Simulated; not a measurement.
# CH5OSn radical: single points with varied inputs

Aim: run CH5OSn radical under a spread of inputs, and see what each costs and gives.

The runs use an electronic-structure code, Gaussian basis; the settings change from run to run.

## (1) The molecule

The geometry comes from an earlier relaxation with PBE0-D4 in a triple-zeta def2 set; it is a stationary point, not always the lowest conformer. Sn takes a core potential in def2 sets; no spin-orbit term is included.

SMILES `[CH3][SnH][OH]`, 8 atoms, charge 0, spin multiplicity 2.

Atoms are counted from 1 here; the program's logs count them from 0.

Bond lengths: C1–Sn2 2.165 Å, C1–H4 1.090 Å, C1–H5 1.089 Å, C1–H6 1.092 Å, Sn2–O3 1.983 Å, Sn2–H7 1.730 Å, O3–H8 0.960 Å. Angles: Sn2–C1–H4 109.8°, Sn2–C1–H5 110.4°, Sn2–C1–H6 107.6°, H4–C1–H5 109.5°, H4–C1–H6 109.8°, H5–C1–H6 109.8°, C1–Sn2–O3 106.4°, C1–Sn2–H7 111.5°, O3–Sn2–H7 100.9°, Sn2–O3–H8 113.4°.

## (2) B2GP-PLYP/def2-TZVPP

Set apart from the defaults: atoms shaken by 0.15 Å.

in.yaml reads:

```yaml
crystal:
  periodic: [false, false, false]
  atoms:
    - {symbol: C, position_ang: [-0.849941, 0.889046, -0.086286]}
    - {symbol: Sn, position_ang: [1.020885, -0.037886, 0.062687]}
    - {symbol: O, position_ang: [0.940785, -1.781769, 0.584761]}
    - {symbol: H, position_ang: [-0.745551, 1.999939, -0.224219]}
    - {symbol: H, position_ang: [-1.434900, 0.903554, 0.841068]}
    - {symbol: H, position_ang: [-1.254800, 0.228558, -0.849234]}
    - {symbol: H, position_ang: [2.187861, -0.222003, -1.309862]}
    - {symbol: H, position_ang: [0.292172, -2.412613, 1.265136]}
basis:
  gaussian: {orbitals: def2-TZVPP}
magnetization: {spin_polarized: true, initial_magnetization: 1}
hamiltonian: {xc: {name: B2GP-PLYP}}
output: {forces: true}
```

Launch:

```sh
$ dft run in.yaml --threads 4 --pin off --events-out ev --progress --plain --max-ram 10444MiB
```

The program printed:

```text
Functional definition: B2GP-PLYP
  name "B2GP-PLYP"
  cite "Karton, Tarnopolsky, Lamère, Schatz & Martin, J. Phys. Chem. A 112, 12868 (2008) doi:10.1021/jp801805p"
  cite "Becke, Phys. Rev. A 38, 3098 (1988) doi:10.1103/PhysRevA.38.3098"
  cite "Lee, Yang & Parr, Phys. Rev. B 37, 785 (1988) doi:10.1103/PhysRevB.37.785"
  parameter a = 0.65
  parameter c = 0.36
  exchange = (1 - a)*b88_x + a*exact_x
  correlation = (1 - c)*lyp_c + c*(mp2_os + mp2_ss)
1239 factors; integrals over basis functions are off by at most 8.7e-4 eV
mean field evaluation 1: about -8971.1328 eV, gradient 4.1e1 eV
mean field evaluation 2: about -8971.2318 eV, gradient 4.1e1 eV
mean field evaluation 4: about -8977.6718 eV, gradient 5.7e0 eV
mean field evaluation 8: about -8977.8456 eV, gradient 4.9e-1 eV
mean field evaluation 16: about -8977.8514 eV, gradient 3.2e-3 eV
mean field -8977.85142232 eV, -329.9299543641 hartree, gradient 5.4e-6 eV, S^2 0.755265; 0 other end points of the search recorded, 0 dependent functions left out
6 core orbitals not correlated: weight in the atoms' cores, before any rotation towards them, 1.000 or more for the frozen orbitals, at most 0.000 for the correlated occupied ones
reference -8977.85154944 eV, -329.9299590357 hartree; 15, 14 occupied and 161, 162 virtual orbitals, 1239 factors
second order -23.25589257 eV of doubles, -0.00000000 eV of singles
the calculation of the forces begins
Total energy: -8986.22367077 eV, -330.2376288196 hartree
Atom 0 at    -0.849941     0.889046    -0.086286 Å, force    -0.575005     1.318378     0.558661 eV/Å
Atom 1 at     1.020885    -0.037886     0.062687 Å, force     2.511311     4.002301    -0.428095 eV/Å
Atom 2 at     0.940785    -1.781769     0.584761 Å, force    -3.202526    -7.584929     4.150410 eV/Å
Atom 3 at    -0.745551     1.999939    -0.224219 Å, force    -0.048237    -1.349193    -0.998024 eV/Å
Atom 4 at    -1.434900     0.903554     0.841068 Å, force     0.245077    -0.873238    -0.206338 eV/Å
Atom 5 at    -1.254800     0.228558    -0.849234 Å, force    -0.868265     0.941995    -0.240624 eV/Å
Atom 6 at     2.187861    -0.222003    -1.309862 Å, force    -0.997641     0.118161     0.423420 eV/Å
Atom 7 at     0.292172    -2.412613     1.265136 Å, force     2.935287     3.426525    -3.259411 eV/Å
Dipole moment:    -0.451868     0.091532     0.138930 e Å
```

Run time: 12 s. Hardware: 4 threads of Arm Neoverse V2, shared host; peak memory 0.94 GiB.

Largest force 9.220 eV/Å, dipole 2.31 D, ⟨S²⟩ 0.755.

## (3) PBE/def2-mTZVPP

Options: D3(BJ) dispersion.

in.yaml reads:

```yaml
crystal:
  periodic: [false, false, false]
  atoms:
    - {symbol: C, position_ang: [-0.791684, 0.904908, -0.093624]}
    - {symbol: Sn, position_ang: [1.146441, -0.010185, 0.209257]}
    - {symbol: O, position_ang: [0.818818, -1.953689, 0.423264]}
    - {symbol: H, position_ang: [-0.666382, 1.947956, -0.384592]}
    - {symbol: H, position_ang: [-1.383395, 0.851420, 0.819297]}
    - {symbol: H, position_ang: [-1.294179, 0.356022, -0.892285]}
    - {symbol: H, position_ang: [2.088291, 0.004769, -1.241741]}
    - {symbol: H, position_ang: [0.174291, -2.158298, 1.104623]}
basis:
  gaussian: {orbitals: def2-mTZVPP}
magnetization: {spin_polarized: true, initial_magnetization: 1}
hamiltonian: {xc: {name: PBE}, dispersion: d3bj}
output: {forces: true}
```

Same command.

The program printed:

```text
Functional definition: PBE
  name "PBE"
  cite "Perdew, Burke & Ernzerhof, Phys. Rev. Lett. 77, 3865 (1996) doi:10.1103/PhysRevLett.77.3865"
  parent pbe
  parameter kappa = 0.804
  parameter beta = 0.06672455060314922
  exchange = pbe_x(kappa = kappa, mu = beta*pi^2/3)
  correlation = pbe_c(beta = beta)
1002 factors; their error is unknown
mean field evaluation 1: about -8978.5756 eV, gradient 6.2e1 eV
mean field evaluation 2: about -8873.5782 eV, gradient 1.4e2 eV
mean field evaluation 4: about -8992.6719 eV, gradient 1.5e1 eV
mean field evaluation 8: about -8993.7846 eV, gradient 2.7e-1 eV
mean field evaluation 16: about -8993.7732 eV, gradient 7.7e-4 eV
mean field -8993.77315228 eV, -330.5150671481 hartree, gradient 9.2e-6 eV, S^2 0.751233; 0 other end points of the search recorded, 0 dependent functions left out
the calculation of the forces begins
reference -8993.77320252 eV, -330.5150689942 hartree; 21, 20 occupied and 83, 84 virtual orbitals, 1002 factors
Total energy: -8993.90374230 eV, -330.5198662427 hartree
Atom 0 at    -0.791684     0.904908    -0.093624 Å, force    -0.141372     0.065887    -0.039368 eV/Å
Atom 1 at     1.146441    -0.010185     0.209257 Å, force     0.420021     0.730681     0.238291 eV/Å
Atom 2 at     0.818818    -1.953689     0.423264 Å, force     0.301205    -0.773965    -0.378811 eV/Å
Atom 3 at    -0.666382     1.947956    -0.384592 Å, force     0.018339     0.255991    -0.069171 eV/Å
Atom 4 at    -1.383395     0.851420     0.819297 Å, force    -0.145179    -0.006385     0.211002 eV/Å
Atom 5 at    -1.294179     0.356022    -0.892285 Å, force    -0.134094    -0.120594    -0.188442 eV/Å
Atom 6 at     2.088291     0.004769    -1.241741 Å, force     0.106650    -0.029755    -0.215247 eV/Å
Atom 7 at     0.174291    -2.158298     1.104623 Å, force    -0.425571    -0.121859     0.441746 eV/Å
Dipole moment:    -0.256371     0.306940     0.153654 e Å
```

It took 1.2 s on 4 threads of Arm Neoverse V2, shared host.

Largest force 0.913 eV/Å, dipole 2.06 D, ⟨S²⟩ 0.751.

## (4) B97M-V/def2-mTZVPP

This run has charge -1, multiplicity 1.

in.yaml, as its differences from that of step 3:

```diff
@@ -13,4 +13,3 @@
   gaussian: {orbitals: def2-mTZVPP}
-magnetization: {spin_polarized: true, initial_magnetization: 1}
-hamiltonian: {xc: {name: PBE}, dispersion: d3bj}
-output: {forces: true}
+total_charge: -1
+hamiltonian: {xc: {name: B97M-V}}
```

The command is unchanged.

The program printed:

```text
Functional definition: B97M-V
  name "B97M-V"
  cite "Mardirossian & Head-Gordon, J. Chem. Phys. 142, 074111 (2015) doi:10.1063/1.4907719"
  cite "Becke, J. Chem. Phys. 107, 8554 (1997) doi:10.1063/1.475007"
  cite "Vydrov & Van Voorhis, J. Chem. Phys. 133, 244103 (2010) doi:10.1063/1.3521275"
  # Of w^i u^j: cxij and so on, Table III.
  parameter cx00 = 1.000
  parameter cx01 = 1.308
  parameter cx02 = 1.901
  parameter cx10 = 0.416
  parameter cx11 = 3.070
  parameter css00 = 1.000
  parameter css02 = -1.855
  parameter css10 = -5.668
  parameter css32 = -20.497
  parameter css42 = -20.364
  parameter cos00 = 1.000
  parameter cos01 = 1.573
  parameter cos03 = -6.298
  parameter cos10 = 2.535
  parameter cos32 = -6.427
  parameter b = 6.0
  parameter c = 0.01
  gx(w, u) = cx00 + cx01*u + cx02*u^2 + (cx10 + cx11*u)*w
  gss(w, u) = css00 + css02*u^2 + css10*w + (css32*w^3 + css42*w^4)*u^2
  gos(w, u) = cos00 + cos01*u + cos03*u^3 + cos10*w + cos32*w^3*u^2
  exchange = spin_sum(e_x_unif_s*gx(b97_w, b97_u_x))
  correlation = spin_sum(e_c_pw_mod_same_spin*gss(b97_w, b97_u_same))
      + integral(e_c_pw_mod_opposite_spin*gos(b97_w_opposite, b97_u_opposite)) + vv10(b, c)
1002 factors; their error is unknown
mean field evaluation 1: about -8994.0556 eV, gradient 4.2e1 eV
mean field evaluation 2: about -8988.6339 eV, gradient 6.3e1 eV
mean field evaluation 4: about -8998.0054 eV, gradient 3.8e0 eV
mean field evaluation 8: about -8998.0436 eV, gradient 3.9e-2 eV
mean field evaluation 16: about -8998.0320 eV, gradient 2.7e-5 eV
mean field -8998.03198924 eV, -330.6715765195 hartree, gradient 2.7e-5 eV, S^2 0.000000; 0 other end points of the search recorded, 0 dependent functions left out
reference -8998.03205906 eV, -330.6715790853 hartree; 21, 21 occupied and 83, 83 virtual orbitals, 1002 factors
Total energy: -8998.03205906 eV, -330.6715790853 hartree
```

Wall time 2.7 s (4 threads of Arm Neoverse V2, shared host).

## (5) RPA/def2-mTZVPP

Set apart from the defaults: charge -1, multiplicity 1.

in.yaml, as its differences from that of step 4:

```diff
@@ -14,2 +14,3 @@
 total_charge: -1
-hamiltonian: {xc: {name: B97M-V}}
+hamiltonian: {xc: {name: PBE}}
+correlation: {method: rpa}
```

The command is unchanged.

The program printed:

```text
Functional definition: PBE
  name "PBE"
  cite "Perdew, Burke & Ernzerhof, Phys. Rev. Lett. 77, 3865 (1996) doi:10.1103/PhysRevLett.77.3865"
  parent pbe
  parameter kappa = 0.804
  parameter beta = 0.06672455060314922
  exchange = pbe_x(kappa = kappa, mu = beta*pi^2/3)
  correlation = pbe_c(beta = beta)
1066 factors; integrals over basis functions are off by at most 1.0e-3 eV
mean field evaluation 1: about -8989.5955 eV, gradient 4.8e1 eV
mean field evaluation 2: about -8989.5934 eV, gradient 4.8e1 eV
mean field evaluation 4: about -8994.3341 eV, gradient 1.2e1 eV
mean field evaluation 8: about -8994.7359 eV, gradient 4.4e-1 eV
mean field evaluation 16: about -8994.7362 eV, gradient 6.6e-5 eV
mean field -8994.73618586 eV, -330.5504579791 hartree, gradient 3.1e-6 eV, S^2 0.000000; 0 other end points of the search recorded, 0 dependent functions left out
6 core orbitals not correlated: weight in the atoms' cores, before any rotation towards them, 1.000 or more for the frozen orbitals, at most 0.000 for the correlated occupied ones
reference -8951.94019461 eV, -328.9777343089 hartree; 15, 15 occupied and 83, 83 virtual orbitals, 1066 factors
Total energy: -8975.36568711 eV, -329.8386052800 hartree
```

Wall time 1.4 s (4 threads of Arm Neoverse V2, shared host).

## (6) rPW86-PBE/x2c-TZVPPall

Options: restricted open-shell orbitals, a grid of angular degree 47, D3(BJ) with three-body dispersion, relativity set to scalar.

in.yaml, as its differences from that of step 5:

```diff
@@ -12,5 +12,5 @@
 basis:
-  gaussian: {orbitals: def2-mTZVPP}
-total_charge: -1
-hamiltonian: {xc: {name: PBE}}
-correlation: {method: rpa}
+  gaussian: {orbitals: x2c-TZVPPall, final_grid: {core_spheres: 20, valence_spheres: 16, degree: 47}}
+magnetization: {spin_polarized: false, initial_magnetization: 1}
+hamiltonian: {xc: {name: rPW86-PBE}, dispersion: d3bjatm, pseudopotentials: {relativity: scalar}}
+output: {forces: true}
```

Same command.

The program printed:

```text
Functional definition: rPW86-PBE
  name "rPW86-PBE"
  cite "Murray, Lee & Langreth, J. Chem. Theory Comput. 5, 2754 (2009) doi:10.1021/ct900365q"
  cite "Perdew, Burke & Ernzerhof, Phys. Rev. Lett. 77, 3865 (1996) doi:10.1103/PhysRevLett.77.3865"
  parent pbe
  exchange = rpw86_x
  correlation = pbe_c
1194 factors; their error is unknown
mean field evaluation 1: about -171272.3908 eV, gradient 9.6e1 eV
mean field evaluation 2: about -171141.5593 eV, gradient 2.1e2 eV
mean field evaluation 4: about -171289.7520 eV, gradient 2.1e1 eV
mean field evaluation 8: about -171291.0799 eV, gradient 1.8e-1 eV
mean field evaluation 16: about -171291.0597 eV, gradient 5.8e-3 eV
mean field evaluation 32: about -171256.1011 eV, gradient 7.4e1 eV
mean field -171291.05969805 eV, -6294.8303386531 hartree, gradient 1.1e-5 eV, S^2 0.750000; 0 other end points of the search recorded, 0 dependent functions left out
the calculation of the forces begins
reference -171291.05980264 eV, -6294.8303424968 hartree; 35, 34 occupied and 157, 158 virtual orbitals, 1194 factors
Total energy: -171291.19160401 eV, -6294.8351861076 hartree
Relativity: scalar
Atom 0 at    -0.791684     0.904908    -0.093624 Å, force    -0.454328     0.210281    -0.091802 eV/Å
Atom 1 at     1.146441    -0.010185     0.209257 Å, force     0.534402     0.727011     0.346632 eV/Å
Atom 2 at     0.818818    -1.953689     0.423264 Å, force     0.159698    -0.825851    -0.254623 eV/Å
Atom 3 at    -0.666382     1.947956    -0.384592 Å, force     0.010818     0.081585    -0.019611 eV/Å
Atom 4 at    -1.383395     0.851420     0.819297 Å, force    -0.043043    -0.004031     0.069330 eV/Å
Atom 5 at    -1.294179     0.356022    -0.892285 Å, force    -0.046871    -0.047468    -0.068155 eV/Å
Atom 6 at     2.088291     0.004769    -1.241741 Å, force     0.149728    -0.036011    -0.300193 eV/Å
Atom 7 at     0.174291    -2.158298     1.104623 Å, force    -0.310403    -0.105516     0.318423 eV/Å
Dipole moment:    -0.271334     0.311068     0.182139 e Å
```

Wall time 6 s (4 threads of Arm Neoverse V2, shared host); peak memory 0.4 GiB.

Largest force 0.967 eV/Å, dipole 2.17 D.

## (7) CAM-B3LYP/def2-mTZVPP

This run has D3(BJ) with three-body dispersion.

in.yaml, as its differences from that of step 6:

```diff
@@ -12,5 +12,5 @@
 basis:
-  gaussian: {orbitals: x2c-TZVPPall, final_grid: {core_spheres: 20, valence_spheres: 16, degree: 47}}
-magnetization: {spin_polarized: false, initial_magnetization: 1}
-hamiltonian: {xc: {name: rPW86-PBE}, dispersion: d3bjatm, pseudopotentials: {relativity: scalar}}
+  gaussian: {orbitals: def2-mTZVPP}
+magnetization: {spin_polarized: true, initial_magnetization: 1}
+hamiltonian: {xc: {name: CAM-B3LYP}, dispersion: d3bjatm}
 output: {forces: true}
```

The command is unchanged.

The program printed:

```text
Functional definition: CAM-B3LYP
  name "CAM-B3LYP"
  cite "Yanai, Tew & Handy, Chem. Phys. Lett. 393, 51 (2004) doi:10.1016/j.cplett.2004.06.011"
  cite "Iikura, Tsuneda, Yanai & Hirao, J. Chem. Phys. 115, 3540 (2001) doi:10.1063/1.1383587"
  cite "Becke, Phys. Rev. A 38, 3098 (1988) doi:10.1103/PhysRevA.38.3098"
  cite "Lee, Yang & Parr, Phys. Rev. B 37, 785 (1988) doi:10.1103/PhysRevB.37.785"
  cite "Vosko, Wilk & Nusair, Can. J. Phys. 58, 1200 (1980) doi:10.1139/p80-159"
  parameter alpha = 0.19
  parameter beta = 0.46
  parameter omega = 0.33/bohr
  parameter ac = 0.81
  # Exact exchange under (alpha + beta erf(omega r))/r, Becke's under what is left of 1/r.
  exchange = (1 - alpha - beta)*b88_x + beta*b88_x_sr(omega) + alpha*exact_x + beta*exact_x_lr(omega)
  correlation = (1 - ac)*vwn5_c + ac*lyp_c
1066 factors; integrals over basis functions are off by at most 1.0e-3 eV
294 factors; integrals over basis functions are off by at most 1.3e-5 eV
mean field evaluation 1: about -8987.3870 eV, gradient 4.7e1 eV
mean field evaluation 2: about -8973.8943 eV, gradient 7.5e1 eV
mean field evaluation 4: about -8995.7908 eV, gradient 3.6e0 eV
mean field evaluation 8: about -8995.8615 eV, gradient 9.2e-2 eV
mean field evaluation 16: about -8995.8617 eV, gradient 1.2e-4 eV
mean field -8995.86171294 eV, -330.5918203366 hartree, gradient 4.7e-5 eV, S^2 0.753512; 0 other end points of the search recorded, 0 dependent functions left out
the calculation of the forces begins
reference -8995.86183983 eV, -330.5918249997 hartree; 21, 20 occupied and 83, 84 virtual orbitals, 1066 factors
Total energy: -8995.97362697 eV, -330.5959331013 hartree
Atom 0 at    -0.791684     0.904908    -0.093624 Å, force    -0.060122     0.028479    -0.017705 eV/Å
Atom 1 at     1.146441    -0.010185     0.209257 Å, force     0.225297     0.291044    -0.097369 eV/Å
Atom 2 at     0.818818    -1.953689     0.423264 Å, force    -0.023251    -0.251487     0.008289 eV/Å
Atom 3 at    -0.666382     1.947956    -0.384592 Å, force    -0.039050    -0.034379     0.010034 eV/Å
Atom 4 at    -1.383395     0.851420     0.819297 Å, force    -0.002291     0.017808    -0.053338 eV/Å
Atom 5 at    -1.294179     0.356022    -0.892285 Å, force    -0.007492     0.044297     0.039743 eV/Å
Atom 6 at     2.088291     0.004769    -1.241741 Å, force    -0.039028    -0.002565     0.056132 eV/Å
Atom 7 at     0.174291    -2.158298     1.104623 Å, force    -0.054063    -0.093197     0.054215 eV/Å
Dipole moment:    -0.232525     0.371651     0.176174 e Å
```

Run time: 1.9 s. Hardware: 4 threads of Arm Neoverse V2, shared host.

Largest force 0.381 eV/Å, dipole 2.27 D, ⟨S²⟩ 0.754.

## (8) wB97M-V/STO-3G

Options: coordinates scaled by 1.25, high accuracy.

in.yaml reads:

```yaml
crystal:
  periodic: [false, false, false]
  atoms:
    - {symbol: C, position_ang: [-0.989605, 1.131135, -0.117030]}
    - {symbol: Sn, position_ang: [1.433052, -0.012732, 0.261571]}
    - {symbol: O, position_ang: [1.023522, -2.442111, 0.529081]}
    - {symbol: H, position_ang: [-0.832978, 2.434944, -0.480740]}
    - {symbol: H, position_ang: [-1.729244, 1.064274, 1.024122]}
    - {symbol: H, position_ang: [-1.617724, 0.445027, -1.115356]}
    - {symbol: H, position_ang: [2.610363, 0.005962, -1.552176]}
    - {symbol: H, position_ang: [0.217864, -2.697873, 1.380779]}
basis:
  gaussian: {orbitals: STO-3G}
magnetization: {spin_polarized: true, initial_magnetization: 1}
hamiltonian: {xc: {name: wB97M-V}}
accuracy: high
```

Same command.

The program printed:

```text
Functional definition: wB97M-V
  name "wB97M-V"
  cite "Mardirossian & Head-Gordon, J. Chem. Phys. 144, 214110 (2016) doi:10.1063/1.4952647"
  cite "Becke, J. Chem. Phys. 107, 8554 (1997) doi:10.1063/1.475007"
  cite "Vydrov & Van Voorhis, J. Chem. Phys. 133, 244103 (2010) doi:10.1063/1.3521275"
  # Of w^i u^j: cxij and so on, Table III.
  parameter omega = 0.3/bohr
  parameter cx = 0.15
  parameter cx01 = 1.007
  parameter cx10 = 0.259
  parameter css00 = 0.443
  parameter css04 = -1.437
  parameter css10 = -4.535
  parameter css20 = -3.390
  parameter css43 = 4.278
  parameter cos00 = 1.000
  parameter cos10 = 1.358
  parameter cos20 = 2.924
  parameter cos21 = -8.812
  parameter cos60 = -1.390
  parameter cos61 = 9.142
  parameter b = 6.0
  parameter c = 0.01
  gx(w, u) = 1 - cx + cx01*u + cx10*w
  gss(w, u) = css00 + css04*u^4 + css10*w + css20*w^2 + css43*w^4*u^3
  gos(w, u) = cos00 + cos10*w + (cos20 + cos21*u)*w^2 + (cos60 + cos61*u)*w^6
  exchange = spin_sum(e_x_unif_sr(omega)*gx(b97_w, b97_u_x)) + cx*exact_x_sr(omega) + exact_x_lr(omega)
  correlation = spin_sum(e_c_pw_mod_same_spin*gss(b97_w, b97_u_same))
      + integral(e_c_pw_mod_opposite_spin*gos(b97_w_opposite, b97_u_opposite)) + vv10(b, c)
779 factors; integrals over basis functions are off by at most 4.8e-9 eV
221 factors; integrals over basis functions are off by at most 1.5e-9 eV
mean field evaluation 1: about -165437.4088 eV, gradient 2.2e1 eV
mean field evaluation 2: about -165391.5664 eV, gradient 8.4e1 eV
mean field evaluation 4: about -165442.4893 eV, gradient 1.6e0 eV
mean field evaluation 8: about -165442.4063 eV, gradient 3.4e-1 eV
mean field evaluation 16: about -165442.4144 eV, gradient 7.0e-3 eV
mean field evaluation 32: about -165442.4144 eV, gradient 1.5e-6 eV
mean field -165442.41444997 eV, -6079.8965901402 hartree, gradient 8.0e-8 eV, S^2 0.787715; 4 other end points of the search recorded, 0 dependent functions left out
reference -165442.41445339 eV, -6079.8965902657 hartree; 35, 34 occupied and 7, 8 virtual orbitals, 779 factors
Total energy: -165442.41445339 eV, -6079.8965902657 hartree
```

Wall time 20 s (4 threads of Arm Neoverse V2, shared host); peak memory 0.79 GiB.

⟨S²⟩ 0.788.

(Continued in part 2 of 2.)
